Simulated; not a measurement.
# CdTe: stress in a strained cell, part 2 of 2

CdTe is deformed so: equal xx and yy strain of -3 %. What stress and forces result, by LAPW, PAW and all-electron datasets made for the crystal?

DFT PBE; a Materials Project cell. «Crystal datasets» are all-electron PAW datasets made for this crystal.

### 5 All-electron PAW on datasets made for the crystal

File input.yaml:

```yaml
crystal:
  lattice:
    - [4.4859283918, 0.0, 0.0]
    - [-2.2429641959, 3.8849279468, 0.0]
    - [0.0, 0.0, 10.499976]
  atoms:
    - { symbol: Cd, position: [0.0, 0.493627, 0.6666666667] }
    - { symbol: Cd, position: [0.506373, 0.506373, 0.0] }
    - { symbol: Cd, position: [0.493627, 0.0, 0.3333333333] }
    - { symbol: Te, position: [0.0, 0.497123, 0.1666666667] }
    - { symbol: Te, position: [0.502877, 0.502877, 0.5] }
    - { symbol: Te, position: [0.497123, 0.0, 0.8333333333] }
kpoints:
  mp_grid: { grid: [9, 9, 4] }
scf:
  occupations: { method: fermi_dirac, width: 0.03 }
hamiltonian:
  xc: pbe
  pseudopotentials: { kind: all_electron, datasets: crystal }
output:
  forces: true
  stress: true
  eigenvalues: true
  efg: { contact_densities: true }
```

Launch:

```bash
> dft run input.yaml --threads 2 --pin off --max-ram 6144MiB --backend cpu --events-out ev --progress --plain --runs-dir out
```

The program printed:

```text
hamiltonian.pseudopotentials.datasets: crystal makes datasets for this crystal and solves the spheres of its atoms anew in each pass: cutoff 240.0 eV, the density's 960.0 eV; for an error of 0.50 meV an atom under PBE, 3.0 meV for the cell; an energy difference from a run of another recipe may be off by several times the error for the cell, under r2SCAN by more, where some 0.1 meV an atom stays at smaller errors; Cd in spheres of 1.376 Å, 12 of its electrons in bands, 8 on its site; Te in spheres of 1.376 Å, 6 of its electrons in bands, 10 on its site; only band paths and densities of states list, in semicore columns, the levels of the semicore shells that are solved separately: 4s of Cd, 4p of Cd, 4d of Te
Cd, Te: output.efg is read without spin–orbit coupling, which moves field gradients at and beside such atoms by some per cent and up to a factor of two; PAW files take it under magnetization.noncollinear and magnetization.spin_orbit
Engine: dft
Pseudopotentials: kind: all_electron
Pseudopotential: Cd, paw, valence charge 20, recommended cutoff 240 eV (normal), Koelling and Harmon's equation, gaussian nucleus
Pseudopotential: Te, paw, valence charge 16, recommended cutoff 240 eV (normal), Koelling and Harmon's equation, gaussian nucleus
Functional definition: PBE
  parameter kappa = 0.804
  parameter beta = 0.06672455060314922
  exchange = pbe_x(kappa = kappa, mu = beta*pi^2/3)
  correlation = pbe_c(beta = beta)
Crystal: 6 atoms, lattice volume = 182.988 Å³
Basis set: ecut = 240 eV, 1551 PW (Γ), exchange–correlation on 48×48×108 points (8 copies of the dense FFT grid, shifted against one another)
Bands: 33, of which v1, the nominal top of the filled ones, is band 27 counted from 1 (26 counted from 0)
Symmetry: 6 space group operations
Space group: P3121 (ITA 152), of the structure as read, at distance tolerance 5.7e-5 Å
k-points: 43 of 324 (time reversal used)
Non-local potential: Cd, projectors of the file, l = 0: 1, l = 1: 1, l = 2: 2
Non-local potential: Te, projectors of the file, l = 0: 1, l = 1: 1
PAW form: soft (Blöchl's): semilocal exchange-correlation on the pseudo side does not see the compensation charge
PAW one-centre angular grid: Cd, 590 points (default); XC on its mesh's 1869 points in the sphere
PAW one-centre angular grid: Te, 110 points (default); XC on its mesh's 1857 points in the sphere
Initial density: superposition of atomic densities (neutral atoms: chi_scale 0, normalization atom)
Initial wavefunctions: pseudopotential atomic-orbital guess
Functional: x = pbe(κ = 0.804, μ = 0.2195149727645171), c = pbe(β = 0.06672455060314922)
iter 1 solved again at ethr=4.38e-3 eV; its pass at ethr=1.00e-1 eV (dr2=2.36e0 eV) is discarded
SCF iter   1: F=—  HF=-1011362.225387 eV  |F-HF|=—  |Δ(HF+E_count)|=         —  Δρ=2.44e-2  dr2=2.30e0  ethr=4.38e-3  ⟨swp⟩=4.8  Hψ=7675  notcnv=0
preconditioner: auto → Resta (q_TF=auto, 2.226 Å⁻¹)  ε∞=5.6  [insulator: Δε(μ)=0.455 eV  Ē_g=9.367 eV  σ=0.030 eV  W_gap=1.00  n_scr=36 (ndim 8)  ℏωp=20.2 eV  f_vac=0.000  D(μ)=0.00/eV (n_scr^D=0)  ε∞_Penn≈5.6]
SCF iter   2: F=—  HF=-1011361.596239 eV  |F-HF|=—  |Δ(HF+E_count)|=   6.29e-1  Δρ=1.27e-2  dr2=4.99e-1  ethr=4.26e-3  ⟨swp⟩=3.0  Hψ=2920  notcnv=0
iter 3 solved again at ethr=6.23e-5 eV; its pass at ethr=9.25e-4 eV (dr2=3.37e-2 eV) is discarded
SCF iter   3: F=—  HF=-1011361.483687 eV  |F-HF|=—  |Δ(HF+E_count)|=   1.13e-1  Δρ=3.92e-3  dr2=3.27e-2  ethr=6.23e-5  ⟨swp⟩=2.4  Hψ=6599  notcnv=0  defer=5
SCF iter   4: F=—  HF=-1011361.479521 eV  |F-HF|=—  |Δ(HF+E_count)|=   4.17e-3  Δρ=1.88e-3  dr2=4.48e-3  ethr=6.05e-5  ⟨swp⟩=3.0  Hψ=3634  notcnv=0  defer=2
SCF iter   5: F=—  HF=-1011361.485080 eV  |F-HF|=—  |Δ(HF+E_count)|=   5.56e-3  Δρ=5.92e-4  dr2=5.34e-4  ethr=8.30e-6  ⟨swp⟩=3.0  Hψ=3150  notcnv=0  defer=1
SCF iter   6: F=—  HF=-1011361.485195 eV  |F-HF|=—  |Δ(HF+E_count)|=   1.15e-4  Δρ=2.57e-4  dr2=1.13e-4  ethr=9.89e-7  ⟨swp⟩=2.0  Hψ=2992  notcnv=0  defer=1
SCF iter   7: F=—  HF=-1011361.485234 eV  |F-HF|=—  |Δ(HF+E_count)|=   3.84e-5  Δρ=3.76e-5  dr2=2.12e-6  ethr=2.10e-7  ⟨swp⟩=3.0  Hψ=2892  notcnv=0  defer=1
SCF iter   8: F=—  HF=-1011361.485242 eV  |F-HF|=—  |Δ(HF+E_count)|=   7.87e-6  Δρ=1.43e-5  dr2=4.31e-7  ethr=3.93e-9  ⟨swp⟩=3.1  Hψ=3648  notcnv=0  defer=1
SCF iter   9: F=-1011361.485242 eV  HF=-1011361.485242 eV  |F-HF|=1.72e-8  |Δ(HF+E_count)|=   1.43e-7  Δρ=2.18e-6  dr2=1.09e-8  ethr=7.99e-10  ⟨swp⟩=3.0  Hψ=3229  notcnv=0  defer=1
SCF 1 converged in 9 iterations: F = -1011361.485242 eV  dr2 = 1.09e-8
  Residual-converged pass: ⟨swp⟩=3.3  Hψ=3478  notcnv=0  max |occ|·‖R‖ = 6.6e-6 eV (tolerance 6.7e-6 eV)  dr2=1.10e-8  dr2_onsite=5.73e-9  max |Δocc| = 5.3e-11
SCF converged after 9 iterations
Free energy (F): -1011361.485242 eV
Harris-Foulkes:  -1011361.485242 eV  (|F-HF|=1.72e-8)
Internal energy: -1011361.485142 eV  (E = F + TS)
E sigma→0 (E₀):  -1011361.485192 eV
Entropy (-TS):   -0.000101 eV (-0.017 meV/atom)
Past the cutoff: the bands carry plane waves up to 1.75 times it, of which those up to 1.5 times it add -0.000360 eV an atom, each by itself; the spheres take 0.000423 eV an atom off the energy for waves past 1.75 times it
By the cutoff:   a pressure is off by up to 0.007 GPa (1.2 times the spheres' own share and the shells' term, over an atom's volume, and 0.004 GPa: a bound that held against runs at twice the plane waves)
Past the cutoffs: a stress includes 0.0019 GPa for waves and charges beyond them, in addition to the slope of what the spheres take
In the spheres:  the bands' charges fall short by 5.7e-6 e at most (sound up to 1e-3), those of shells solved beside the bands by 3.6e-7 e (sound up to 5e-4)
Fermi energy:    10.787582 eV
--- Per-component energies (eV) ---
  The terms above E_closure are by the made datasets' own strengths, without shells solved beside the bands.
--- Forces (eV/Å), atoms counted from 1 ---
  atom   1  Cd    -0.00027466     0.00047572     0.00000000
  atom   2  Cd    -0.00027466    -0.00047572     0.00000000
  atom   3  Cd     0.00054931     0.00000000     0.00000000
  atom   4  Te     0.00481565    -0.00834095     0.00000000
  atom   5  Te     0.00481565     0.00834095     0.00000000
  atom   6  Te    -0.00963130     0.00000000     0.00000000
  max |Σ_I F_I| component: 1.21e-17 eV/Å
--- Stress (GPa, compression-positive) ---
        2.614297       0.000000      -0.000000
       -0.000000       2.614297       0.000000
        0.000000       0.000000       2.022394
  P = ⅓ Tr σ = 2.4170 GPa (24.170 kbar)
  It holds what live shells' own plane waves past their cutoff add
--- PAW observables at the nuclei: V_zz in 10²¹ V/m², potentials from the cell's mean, atoms counted from 1 ---
  atom   1  Cd V_zz =    +7.649207   η = 0.3531   by run symmetry: allowed
            electrostatic potential = -7705.819894 V   contact ρ = 1035903.316712 e/Å³
  atom   2  Cd V_zz =    +7.649207   η = 0.3531   by run symmetry: allowed
            electrostatic potential = -7705.819894 V   contact ρ = 1035903.316712 e/Å³
  atom   3  Cd V_zz =    +7.649207   η = 0.3531   by run symmetry: allowed
            electrostatic potential = -7705.819894 V   contact ρ = 1035903.316709 e/Å³
  atom   4  Te V_zz =   -13.967994   η = 0.3566   by run symmetry: allowed
            electrostatic potential = -8648.038092 V   contact ρ = 1468565.198840 e/Å³
  atom   5  Te V_zz =   -13.967994   η = 0.3566   by run symmetry: allowed
            electrostatic potential = -8648.038092 V   contact ρ = 1468565.198840 e/Å³
  atom   6  Te V_zz =   -13.967994   η = 0.3566   by run symmetry: allowed
            electrostatic potential = -8648.038092 V   contact ρ = 1468565.198838 e/Å³
--- Band table (eV; the first three rows and the last of 43) ---
  k-point 0: bands = ["-0.9703", "-0.3294", "-0.3294", "2.0375", "2.0375", "2.1908", "2.1972", "2.1972", "2.2523", "2.2764", "2.3008", "2.3030", "2.3030", "2.3186", "2.3186", "2.3731", "2.4672", "2.4672", "6.5078", "6.5078", "8.8395", "10.1092", "10.1092", "10.1473", "10.1473", "10.2789", "10.4396", "10.8628", "13.2742", "13.2742"]
  k-point 1: bands = ["-0.9198", "-0.5636", "-0.1410", "1.9901", "2.1050", "2.1796", "2.1928", "2.2073", "2.2313", "2.2792", "2.2925", "2.2950", "2.2981", "2.3089", "2.3464", "2.3788", "2.4227", "2.5302", "5.8746", "7.3996", "8.9405", "9.5340", "9.6574", "10.1029", "10.1498", "10.2578", "10.5481", "11.6813", "13.0296", "13.3512"]
  k-point 2: bands = ["-0.7759", "-0.7759", "-0.0679", "1.9732", "2.1716", "2.1763", "2.1763", "2.2003", "2.2003", "2.2860", "2.2860", "2.2913", "2.2913", "2.3110", "2.3562", "2.3952", "2.3952", "2.5658", "5.6380", "8.4376", "8.4376", "9.2300", "9.2300", "10.1016", "10.2044", "10.2044", "10.7119", "12.4966", "12.4966", "13.3655"]
  k-point 42: bands = ["-0.2111", "-0.2111", "-0.1816", "2.0388", "2.2211", "2.2211", "2.2455", "2.2461", "2.2461", "2.2719", "2.3292", "2.3292", "2.3515", "2.3515", "2.3633", "2.6433", "2.8465", "2.8465", "5.7852", "6.7700", "6.7700", "7.8576", "7.8576", "8.0409", "8.0409", "8.9991", "9.9050", "13.1316", "13.1316", "13.2472"]
```

It took 26 s on 2 threads of Intel Xeon Platinum 8488C (Sapphire Rapids), shared host; peak memory 1.2 GiB.

This run gives: pressure 2.42 GPa; gap on the k mesh 0.15 eV; largest force 0.010 eV/Å; Vzz Cd1 7.65 (η = 0.35), Te4 -13.97 (η = 0.36) (10²¹ V/m²).

### 6 Stress and forces compared

Stress (GPa, compression positive):

```
          method    xx    yy    zz    yz    xz    xy
            LAPW  2.61  2.61  2.02  0.00  0.00  0.00
             PAW  2.60  2.60  2.01  0.00  0.00  0.00
crystal datasets  2.61  2.61  2.02  0.00  0.00  0.00
```

Forces (eV/Å):

```
atom  LAPW x  LAPW y  LAPW z   PAW x   PAW y  PAW z  crystal datasets x  crystal datasets y  crystal datasets z
 Cd1   0.000   0.000   0.000   0.000   0.001  0.000               0.000               0.000               0.000
 Cd2   0.000   0.000   0.000   0.000  -0.001  0.000               0.000               0.000               0.000
 Cd3   0.001   0.000   0.000   0.001   0.000  0.000               0.001               0.000               0.000
 Te4   0.005  -0.008   0.000   0.005  -0.008  0.000               0.005              -0.008               0.000
 Te5   0.005   0.008   0.000   0.005   0.008  0.000               0.005               0.008               0.000
 Te6  -0.010   0.000   0.000  -0.010   0.000  0.000              -0.010               0.000               0.000
```

| method | pressure (GPa) | gap on the k mesh (eV) | largest force (eV/Å) | Vzz Cd1 (10²¹ V/m²) | Vzz Te4 (10²¹ V/m²) | SCF cycles, all passes |
| --- | --- | --- | --- | --- | --- | --- |
| LAPW | 2.42 | 0.15 | 0.010 | – | – | 9 |
| PAW | 2.40 | 0.15 | 0.010 | 7.58 | -14.22 | 7 |
| crystal datasets | 2.42 | 0.15 | 0.010 | 7.65 | -13.97 | 9 |

### 7 Summary of results

This closing draws on all 2 parts.

```
                                 quantity                                           value
                                 pressure  LAPW 2.42, PAW 2.40, crystal datasets 2.42 GPa
largest shear or deviatoric stress (LAPW)                                        0.39 GPa
```

What this shows: The largest part of the stress beyond the pressure is 0.39 GPa in size, in the zz component; the atoms are carried along and not relaxed. No run of the undeformed cell stands beside it, so the pressure holds what the given cell had before the change. PAW: stress within 0.01 GPa of LAPW. Crystal datasets: stress within 0.01 GPa of LAPW. Spin-orbit coupling is left out, though the cell holds Te; in elements this heavy it can shift bands and gaps by tenths of an eV.
